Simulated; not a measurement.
# SnO2: C on a O site, part 2 of 4

Aim: put C on a O site into a supercell of SnO2, relax it, and see where its spin, its levels and any extra charge sit.

DFT PBE, scalar-relativistic, plane waves, PAW. Earlier steps stand in the parts before.

## (4) The neutral defect

The input, input.yaml:

```yaml
crystal:
  lattice:
    - [-4.738, -4.738, 3.1865]
    - [-4.738, 4.738, 3.1865]
    - [-9.476, 0.0, -6.373]
  atoms:
    - { symbol: Sn, position: [0.0096583705, -0.0017419591, 0.0040583005], spin: 0.2 }
    - { symbol: Sn, position: [0.2451937792, 0.2512611025, 0.7480031548] }
    - { symbol: Sn, position: [0.4980413865, 0.5034037871, 0.0009798298] }
    - { symbol: Sn, position: [0.4985697137, 0.5001527716, 0.4996003597] }
    - { symbol: Sn, position: [0.7491847088, 0.7500824702, 0.2505309317] }
    - { symbol: Sn, position: [0.7503727596, 0.7477298483, 0.7487068734] }
    - { symbol: Sn, position: [0.0003871729, -0.0012027076, 0.4996753745] }
    - { symbol: Sn, position: [0.249745919, 0.250508889, 0.2506500883] }
    - { symbol: Sn, position: [0.7442428424, 0.2533069024, 0.7454970733], spin: 0.2 }
    - { symbol: Sn, position: [0.0001444158, 0.4999854888, 0.498691914] }
    - { symbol: Sn, position: [0.2499825035, 0.7497574191, 0.7495434193] }
    - { symbol: Sn, position: [0.2517298351, 0.7485282968, 0.2526788311] }
    - { symbol: Sn, position: [0.4972097232, 0.0014467084, 0.0001103824], spin: 0.2 }
    - { symbol: Sn, position: [0.499757622, -7.51152e-05, 0.4999266664] }
    - { symbol: Sn, position: [0.750411406, 0.2494631654, 0.2508029528] }
    - { symbol: Sn, position: [0.000682573, 0.5000163105, 0.0001717662] }
    - { symbol: C, position: [0.7752505529, 0.0856136475, 0.9263580213], spin: 0.2 }
    - { symbol: O, position: [0.0170085316, 0.3374367637, 0.6731767273] }
    - { symbol: O, position: [0.2677234682, 0.5882768699, 0.9268079315] }
    - { symbol: O, position: [0.267673673, 0.5834769848, 0.4271841009] }
    - { symbol: O, position: [0.5167419252, 0.8324592891, 0.1783444436] }
    - { symbol: O, position: [0.5190487817, 0.8316838318, 0.6751194589] }
    - { symbol: O, position: [0.7673400776, 0.0849870622, 0.42769146] }
    - { symbol: O, position: [0.0185690036, 0.3329780454, 0.1763415334] }
    - { symbol: O, position: [0.6630514222, 0.4820465265, 0.8250254079] }
    - { symbol: O, position: [0.9163700342, 0.7310705964, 0.5728267896] }
    - { symbol: O, position: [0.1690698483, 0.9799957518, 0.8236023134] }
    - { symbol: O, position: [0.1660803174, 0.9819879559, 0.3238083178] }
    - { symbol: O, position: [0.4147681455, 0.2351044908, 0.0740196013] }
    - { symbol: O, position: [0.415209448, 0.2323378898, 0.5723286724] }
    - { symbol: O, position: [0.6655061159, 0.4815568496, 0.3235252351] }
    - { symbol: O, position: [0.9186313774, 0.72820389, 0.0762934861] }
    - { symbol: O, position: [0.4747080836, 0.1664423183, 0.8210093887] }
    - { symbol: O, position: [0.7310051283, 0.4177126613, 0.5715082738] }
    - { symbol: O, position: [0.9807925167, 0.6668727968, 0.8242876219] }
    - { symbol: O, position: [0.9826600474, 0.6653140561, 0.323591266] }
    - { symbol: O, position: [0.2357106411, 0.9121996107, 0.075833123] }
    - { symbol: O, position: [0.2312881003, 0.9168524927, 0.5736994383] }
    - { symbol: O, position: [0.4822849692, 0.1652070763, 0.3233680793] }
    - { symbol: O, position: [0.7336058339, 0.4088899348, 0.0716989323] }
    - { symbol: O, position: [0.8332281619, 0.0159527773, 0.675726337] }
    - { symbol: O, position: [0.0831864176, 0.2676493875, 0.4260824391] }
    - { symbol: O, position: [0.3332239017, 0.5190909108, 0.6754070657] }
    - { symbol: O, position: [0.3341857982, 0.5186139321, 0.177485132] }
    - { symbol: O, position: [0.5868393317, 0.7686795538, 0.9252550683] }
    - { symbol: O, position: [0.5834464687, 0.767813491, 0.4265173517] }
    - { symbol: O, position: [0.8390854548, 0.0148943242, 0.1815965936] }
    - { symbol: O, position: [0.0918476019, 0.2701974487, 0.926772472] }
magnetization:
  spin_polarized: true
basis:
  ecutwfc: 420
  fft_grid_basis: typed
kpoints:
  mp_grid: { grid: [2, 2, 1] }
hamiltonian:
  xc: pbe
  pseudopotentials: { kind: paw }
scf:
  occupations: { method: gaussian, width: 0.05 }
output:
  forces: true
  stress: false
  eigenvalues: true
  bader: true
  write_density: true
  volumetric_format: npy
  populations: true
```

The run is started by

```console
> dft run input.yaml --threads 4 --pin off --max-ram 10240MiB --backend cpu --events-out ev --progress --plain --runs-dir out
```

The program printed:

```text
Warning: RAYON_NUM_THREADS=4 ignored (pool sized by the plan → 4); use --threads N
Engine: dft, aarch64-unknown-linux-gnu
Pseudopotentials: kind: paw
Pseudopotential: Sn, paw, valence charge 14, recommended cutoff 420 eV (normal), Sn.paw
Pseudopotential: C, paw, valence charge 4, recommended cutoff 420 eV (normal), C.paw
Pseudopotential: O, paw, valence charge 6, recommended cutoff 420 eV (normal), O.paw
Functional definition: PBE
  parameter kappa = 0.804
  parameter beta = 0.06672455060314922
  exchange = pbe_x(kappa = kappa, mu = beta*pi^2/3)
  correlation = pbe_c(beta = beta)
Crystal: 48 atoms, lattice volume = 572.261 Å³
Basis set: ecut = 420 eV, 11203 PW (Γ), exchange–correlation on 100×100×160 points (8 copies of the dense FFT grid, shifted against one another)
Bands: 256, of which v1, the nominal top of the filled ones, is band 207 counted from 1 (206 counted from 0)
Symmetry: 1 space group operations
Space group: P1 (ITA 1), of the structure as read, at distance tolerance 8.3e-5 Å
Magnetic group: BNS 1.1 (UNI 1), of the structure as read, at distance tolerance 8.3e-5 Å
k-points: 4
Non-local potential: Sn, projectors of the file, l = 0: 2, l = 1: 2, l = 2: 2, l = 3: 2
Non-local potential: C, projectors of the file, l = 0: 2, l = 1: 2, l = 2: 1
Non-local potential: O, projectors of the file, l = 0: 2, l = 1: 2, l = 2: 1
PAW form: soft (Blöchl's): semilocal exchange-correlation on the pseudo side does not see the compensation charge
PAW one-centre angular grid: Sn, 590 points (default); XC on 64 Gauss nodes
PAW one-centre angular grid: C, 110 points (default); XC on 64 Gauss nodes
PAW one-centre angular grid: O, 110 points (default); XC on 64 Gauss nodes
Initial density: superposition of atomic densities (chi_scale 0.1, normalization cell, long waves kept (reshape's long-wave potential 0.38 eV rms))
Starting moments: Σ|m| = 0.8 μB on 4 of 48 sites
Initial wavefunctions: pseudopotential atomic-orbital guess
Functional: x = pbe(κ = 0.804, μ = 0.2195149727645171), c = pbe(β = 0.06672455060314922)
SCF iter   1: F=—  HF=-114232.238687 eV  |F-HF|=—  |Δ(HF+E_count)|=         —  Δρ=4.93e-2 (↑4.65e-2 ↓4.93e-2)  dr2=7.22e1  dr2_m=9.11e-2  M=0.019 μB ∫|m|=0.088 μB  β_m=0.30  ethr=3.10e-3  ⟨swp⟩=5.4  Hψ=7963  notcnv=0  defer=101
preconditioner: auto → Resta (q_TF=auto, 2.585 Å⁻¹)  ε∞=3.5  [insulator: Δε(μ)=0.067 eV  Ē_g=19.994 eV  σ=0.050 eV  W_gap=0.55  n_scr=150 (ndim 8)  ℏωp=31.6 eV  f_vac=0.000  D(μ)=20.47/eV (n_scr^D=146)  ε∞_Penn≈3.5]
spin=Collinear: Resta preconditioning applied to the charge; magnetization (m = ρ↑ − ρ↓) channel mixes plain (no charge-response kernel on spin).
SCF iter   2: F=—  HF=-114224.286032 eV  |F-HF|=—  |Δ(HF+E_count)|=    7.95e0  Δρ=3.16e-2 (↑3.06e-2 ↓3.16e-2)  dr2=1.51e1  dr2_m=4.50e-2  M=0.000 μB ∫|m|=0.069 μB  β_m=0.30  ethr=3.10e-3  ⟨swp⟩=2.5  Hψ=3178  notcnv=0  defer=346
SCF iter   3: F=—  HF=-114221.993541 eV  |F-HF|=—  |Δ(HF+E_count)|=    2.29e0  Δρ=2.17e-2 (↑2.09e-2 ↓2.17e-2)  dr2=6.21e0  dr2_m=2.24e-2  M=0.000 μB ∫|m|=0.059 μB  β_m=0.30  ethr=3.10e-3  ⟨swp⟩=2.0  Hψ=2243  notcnv=0  defer=346
[... 5 lines left out ...]
spin-set hold released at iteration 7 (site moments contracting): the magnetisation degrees of freedom join the quasi-Newton model from the next iteration; the mixer history was flushed
[... 32 lines left out ...]
iteration 38: the SCF's residuals had fallen too slowly under its mixing. It goes on by minimising its free energy, and can end on another state than longer mixing would; under `scf.algorithm: density_mixing` no SCF does so, but by `scf.convergence.dm_fallback`
[... 3 lines left out ...]
SCF iter  42: F=—  HF=-114220.775465 eV  |F-HF|=—  |Δ(HF+E_count)|=   1.16e-7  Δρ=7.29e-7 (↑7.29e-7 ↓7.02e-7)  dr2=4.44e-9  dr2_m=1.43e-9  M=0.000 μB ∫|m|=0.621 μB  ethr=1.00e-12  ⟨swp⟩=1.1  Hψ=7433  notcnv=0
SCF iter  43: F=-114220.775465 eV  HF=-114220.775465 eV  |F-HF|=3.64e-10  |Δ(HF+E_count)|=   9.84e-9  Δρ=1.70e-7 (↑1.38e-7 ↓1.70e-7)  dr2=4.58e-10  dr2_m=5.65e-11  M=0.000 μB ∫|m|=0.620 μB  ethr=1.00e-12  ⟨swp⟩=1.0  Hψ=6564  notcnv=0
SCF iter  44: F=-114220.775465 eV  HF=-114220.775465 eV  |F-HF|=3.20e-10  |Δ(HF+E_count)|=  1.46e-11  Δρ=1.70e-7 (↑1.38e-7 ↓1.70e-7)  dr2=4.58e-10  dr2_m=5.65e-11  M=0.000 μB ∫|m|=0.620 μB  ethr=1.00e-12  ⟨swp⟩=1.0  Hψ=6658  notcnv=0
SCF 1 converged in 44 iterations: F = -114220.775465 eV  dr2 = 4.58e-10
at 17 of the mixer's solves, the last at iteration 36, it left a direction of its history that read negative out of its fit and stepped the other way along it
WARN: the net moment that the starting moments add up to was not kept: the SCF closed with a net magnetisation of 0.0e0 μB in size, at most 0.1 of the 0.8 μB that the starting moments add up to as vectors. Its absolute magnetisation is 6.3e-1 μB, where they sum to 0.8 μB in size (4 sites): that figure counts also what cancels out within the cell. The system's net moment may be that small; this SCF shows only that its start led to no larger one. To try another start: change the starting moments (crystal.atoms[].spin, magnetization.per_species, magnetization.initial_magnetization, or on a non-collinear deck that types none of these the spinor_matrix: blocks that start its atoms; where the total moment is fixed, keep their sum and leave initial_magnetization as it is; typed ones take the place of any that the run laid by itself, positive ones on a crystal's lanthanoids without a Hubbard term where scf.initial_density.shell_occupations: [] is typed); see also scf.mixing.spin_hold.
SCF converged after 44 iterations
Magnetization: 0.0000 μB (207.0000 up, 207.0000 down)
Absolute magnetization: 0.6318 μB (∫|ρ↑−ρ↓|, with the PAW one-centre terms)
Spin contamination: 0.1855 ħ² per cell (⟨S²⟩ above its minimum at these occupations)
Per-site moments (μB) at R_I (Å): [(-1.913948304437213e-5, 0.8241458601283801), (2.5115926113768918e-6, 0.8367979892017889), (-0.0004399475372383632, 0.8421302514299119), (-3.1156525547799345e-6, 0.8388970918117291), (-1.5508472263680078e-5, 0.8424916874443635), (-0.00035238469383906034, 0.843254243580927), (0.00039784498775396776, 0.843089991316398), (0.00032129151665453965, 0.844442552326488), (0.0005492522439230013, 0.8360348514976315), (8.063232845211965e-5, 0.8387800155518643), (5.488650455742417e-5, 0.8412845341146569), (1.5224045652141235e-5, 0.8404037931947322), (-0.0005948088326573951, 0.8371304504668324), (-4.120846185682213e-5, 0.8431790794995541), (2.3307897158490374e-5, 0.841406742199979), (-7.094541983132615e-5, 0.8395927457477411), (-0.0012883588154165167, 0.8631412224311423), (0.0005276802664115732, 0.8381639615799923), (-0.0016099186156546665, 0.8421302514299119), (0.00011261308410225405, 0.8388970918117291), (-1.774289481347554e-5, 0.8404037931947322), (-0.0007597857002699124, 0.843254243580927), (0.002611211666106941, 0.844020247580236), (0.0007135974460506367, 0.844655227651557), (-0.025796932844269697, 0.846526168034187), (0.001547246810703244, 0.8440417658047049), (0.015767679136777242, 0.8412845341146569), (-0.00010662860783636736, 0.842864212175517), (0.022393624871589867, 0.8483376708171), (0.0002545902153086853, 0.8431790794995541), (-0.0001294870442347228, 0.8431792957930105), (-0.013866343508450615, 0.8413010468810735), (0.00011067929270162216, 0.8367979892017889), (-0.00033477174308645693, 0.8360348514976315), (-0.00019586427990446944, 0.845905877766055), (-9.479680475974093e-5, 0.8441771062223451), (-2.4920914877843492e-5, 0.8241458601283801), (-0.00015122634470582575, 0.843089991316398), (0.0003791728509595739, 0.844442552326488), (-2.35636894407761e-5, 0.8491108988494719), (0.02048404896136604, 0.8478172296877822), (9.740647755211138e-5, 0.8433718572563758), (-0.00046937616871103757, 0.84284382199452), (0.0009753219792641091, 0.8435584995581715), (-0.020865074843398876, 0.8469471067490663), (0.00016385511443410306, 0.8449318744887596), (0.011467835222400012, 0.841406742199979), (-0.011322659545494777, 0.8395927457477411)]
Free energy (F): -114220.775465 eV
Harris-Foulkes:  -114220.775465 eV  (|F-HF|=3.20e-10)
Internal energy: -114220.775465 eV  (E = F + TS)
E sigma→0 (E₀):  -114220.775465 eV
Fermi energy:    10.128918 eV
--- Per-component energies (eV) ---
  E_band       = -885.656582
  E_kinetic    = 8594.741127
  E_local      = -22708.106359  (includes V_loc(G=0)·N_el)
  E_nonlocal   = 1059.151823
  E_hartree    = 11873.812511
  E_xc         = -8414.842040
  E_vxc        = -4478.725068  (∫ρ·V_xc dr)
  E_paw        = -71380.611375  (= ΣΔE_a)
  E_vpaw       = -7100.419998  (= ΣTr[D̂ρ^β])
  E_aug_tail   = 0.077243  (compensation charges beyond the density's cutoff)
  E_ewald      = -33244.998394
  E_smearing   = -0.000000  (= −TS)
  E_closure    = -0.000000  (closes the sum)
  Σ components = -114220.775465   (vs F -114220.775465, Δ=0.00e0)
--- Forces (eV/Å), atoms counted from 1 ---
  atom   1  Sn    -0.02206518    -0.00843485     0.01694522
  atom   2  Sn    -0.03759102    -0.04111214     0.00609118
  atom   3  Sn    -0.01380891     0.01900728     0.02060424
  atom   4  Sn    -0.01219484    -0.00660159    -0.00051126
  atom   5  Sn     0.01171595     0.00220339     0.01433031
  atom   6  Sn    -0.00665773     0.02047303    -0.00615972
  atom   7  Sn    -0.00125294     0.02639150    -0.00308852
  atom   8  Sn    -0.01781370     0.00018400     0.00295697
  atom   9  Sn    -0.01672144    -0.00783177     0.00791572
  atom  10  Sn    -0.00150207     0.01101934     0.00566369
  atom  11  Sn    -0.00276754    -0.01081398    -0.00772485
  atom  12  Sn     0.00620008     0.01015005    -0.02097866
  atom  13  Sn     0.00447434     0.00388238    -0.01134366
  atom  14  Sn    -0.00473005    -0.00964452    -0.00001088
  atom  15  Sn    -0.00267141    -0.01206572    -0.00233520
  atom  16  Sn    -0.00939321    -0.01964507     0.01214815
  atom  17  C      0.01563418     0.00004060    -0.00996654
  atom  18  O      0.01234963     0.01145155    -0.01725386
  atom  19  O      0.00783044    -0.00257809    -0.00778503
  atom  20  O     -0.00681857    -0.00955617    -0.00247069
  atom  21  O     -0.02181818    -0.02620116     0.01021742
  atom  22  O     -0.00412279    -0.00629090     0.00062638
  atom  23  O     -0.00848713    -0.00820391     0.00532926
  atom  24  O     -0.00185610    -0.01078030    -0.00217191
  atom  25  O      0.03124645    -0.02389308    -0.00835933
  atom  26  O      0.00615536    -0.01396696    -0.01330109
  atom  27  O      0.01395487     0.00658937     0.00780270
  atom  28  O      0.00600208    -0.00915688    -0.00190998
  atom  29  O      0.02336012    -0.00492233     0.00210566
  atom  30  O      0.00717870     0.00288839    -0.00047770
  atom  31  O      0.00885855    -0.00426289     0.00538355
  atom  32  O      0.02629277     0.00304700    -0.02168193
  atom  33  O      0.02077903     0.01419665     0.01279682
  atom  34  O      0.00391307     0.00782916    -0.00607750
  atom  35  O      0.01211476     0.00484144     0.00732367
  atom  36  O      0.00042943    -0.00212444     0.00658774
  atom  37  O      0.01359372     0.02164601     0.02131914
  atom  38  O      0.00389878     0.00405098    -0.00223622
  atom  39  O      0.00678358     0.01349301    -0.00307642
  atom  40  O      0.02017655     0.02089388    -0.00466165
  atom  41  O     -0.00278912    -0.00017377    -0.00172323
  atom  42  O      0.00287754    -0.00196729     0.01039979
  atom  43  O      0.00383633     0.00834444    -0.00635851
  atom  44  O     -0.01278514     0.00226017     0.00651712
  atom  45  O     -0.01022857    -0.00052340    -0.00465637
  atom  46  O     -0.00459808     0.00603156    -0.00101475
  atom  47  O     -0.02468780     0.01244741    -0.01892497
  atom  48  O     -0.02229093     0.00738684     0.00320601
  max |Σ_I F_I| component: 1.03e-5 eV/Å
--- Band table (eV; the first three rows and the last of 8) ---
[... 4 lines left out ...]
--- Löwdin populations: 48 sites ---
  site symbol       q [e]    m [muB]
     0     Sn     12.3296    -0.0002
     1     Sn     12.2512    -0.0001
     2     Sn     12.2547    -0.0004
     3     Sn     12.2447    -0.0000
     4     Sn     12.2483     0.0001
     5     Sn     12.2520    -0.0002
     6     Sn     12.2482     0.0002
     7     Sn     12.2489     0.0002
     8     Sn     12.3337     0.0013
     9     Sn     12.2433     0.0001
    10     Sn     12.2502    -0.0001
    11     Sn     12.2424    -0.0000
    12     Sn     12.3372    -0.0008
    13     Sn     12.2483    -0.0001
    14     Sn     12.2514    -0.0003
    15     Sn     12.2535     0.0003
    16      C      4.5755    -0.0020
    17      O      6.8157     0.0007
    18      O      6.8104    -0.0017
    19      O      6.8120     0.0001
    20      O      6.8168    -0.0001
    21      O      6.8092    -0.0008
    22      O      6.8094     0.0027
    23      O      6.8097     0.0008
    24      O      6.8034    -0.0281
    25      O      6.8103     0.0017
    26      O      6.8042     0.0173
    27      O      6.8104    -0.0001
    28      O      6.8055     0.0244
    29      O      6.8119     0.0003
    30      O      6.8106    -0.0001
    31      O      6.8054    -0.0152
    32      O      6.8104     0.0001
    33      O      6.8036    -0.0004
    34      O      6.8113    -0.0002
    35      O      6.8102    -0.0001
    36      O      6.7975    -0.0000
    37      O      6.8109    -0.0001
    38      O      6.8100     0.0004
    39      O      6.8056    -0.0000
    40      O      6.8053     0.0224
    41      O      6.8106     0.0001
    42      O      6.8120    -0.0005
    43      O      6.8099     0.0011
    44      O      6.8052    -0.0228
    45      O      6.8108     0.0002
    46      O      6.8090     0.0124
    47      O      6.8092    -0.0124
  spilling = 0.005098 (of n_electrons = 414.000000)
--- Bader charges: 48 sites ---
  site symbol  charge [e]  shift [e]    m [muB]
     0     Sn      2.3788     0.0158    -0.0001
     1     Sn      2.5080     0.0162     0.0000
     2     Sn      2.5049     0.0163    -0.0009
     3     Sn      2.5155     0.0165     0.0000
     4     Sn      2.5116     0.0164     0.0000
     5     Sn      2.5076     0.0164    -0.0007
     6     Sn      2.5105     0.0165     0.0008
     7     Sn      2.5095     0.0164     0.0007
     8     Sn      2.3739     0.0151     0.0018
     9     Sn      2.5175     0.0168     0.0002
    10     Sn      2.5100     0.0162     0.0001
    11     Sn      2.5185     0.0167     0.0000
    12     Sn      2.3655     0.0150    -0.0017
    13     Sn      2.5112     0.0163    -0.0001
    14     Sn      2.5082     0.0161     0.0000
    15     Sn      2.5071     0.0159    -0.0002
    16      C     -0.8758     0.0086    -0.0016
    17      O     -1.2612     0.0081     0.0005
    18      O     -1.2561     0.0081    -0.0017
    19      O     -1.2608     0.0085     0.0001
    20      O     -1.2619     0.0080     0.0000
    21      O     -1.2546     0.0082    -0.0008
    22      O     -1.2544     0.0081     0.0027
    23      O     -1.2550     0.0081     0.0007
    24      O     -1.2455     0.0077    -0.0278
    25      O     -1.2564     0.0083     0.0016
    26      O     -1.2464     0.0077     0.0174
    27      O     -1.2566     0.0083    -0.0001
    28      O     -1.2482     0.0078     0.0242
    29      O     -1.2583     0.0081     0.0003
    30      O     -1.2567     0.0081    -0.0001
    31      O     -1.2478     0.0077    -0.0153
    32      O     -1.2501     0.0075     0.0001
    33      O     -1.2532     0.0086    -0.0003
    34      O     -1.2582     0.0079    -0.0002
    35      O     -1.2551     0.0081    -0.0001
    36      O     -1.2510     0.0092     0.0000
    37      O     -1.2571     0.0082    -0.0002
    38      O     -1.2558     0.0081     0.0004
    39      O     -1.2519     0.0076     0.0001
    40      O     -1.2483     0.0078     0.0220
    41      O     -1.2568     0.0083     0.0001
    42      O     -1.2584     0.0081    -0.0005
    43      O     -1.2560     0.0083     0.0010
    44      O     -1.2479     0.0077    -0.0224
    45      O     -1.2567     0.0082     0.0002
    46      O     -1.2529     0.0079     0.0126
    47      O     -1.2533     0.0079    -0.0126
  estimated error of the sums over rays = 5.4e-4 e
```

Wall time 11 min (4 threads of Arm Neoverse V1, shared host); peak memory 4.7 GiB.

Density of the defect cell less that of the perfect one in a lattice plane of the grid's cell (edges 7.42 and 11.42 Å, at 0.767 of the third edge), which holds Sn and C and O.

Values in e/Å³, 12 rows by 8 columns:
```
-1.36 -3.57  0.01 -0.01 -0.01  0.01  0.01 -0.01
-0.02 -0.01 -0.04 -0.09 -0.27 -0.01 -0.03  0.00
 0.02 -0.04 -1.26 -0.03 -0.03  0.07 -0.11 -0.05
-0.51 -0.11  0.19 -0.01 -0.01  0.01  0.07 -0.01
-0.01 -0.02  0.03  0.15 -0.31  0.00  0.05  0.01
 0.02  0.10  0.01  0.11  0.05  0.00  0.01  0.00
-0.63  0.58  0.03 -0.01 -0.01  0.00  0.01 -0.01
-0.01 -0.06  0.03 -0.06 -0.24 -0.01  0.01  0.00
 0.13  0.03  0.08  0.00 -0.01 -0.01 -0.07  0.02
-1.17 -0.19 -0.02 -0.05 -0.02  0.00 -0.01 -0.03
-0.03 -0.03  0.07  0.73 -0.49  0.00  0.03  0.00
 0.05  0.02  0.02  0.17 -0.01 -0.01  0.01  0.01
```
Columns run along the first of these edges and rows up along the second, over one cell in 8 and 12 even steps from the bottom left corner. Atoms in the plane (fractional): Sn at (0.75, 0.25), Sn at (0.75, 0.75), Sn at (0.25, 0.25), C at (0.09, 0.93), O at (0.08, 0.43).

(Part 2 of 4 ends here.)
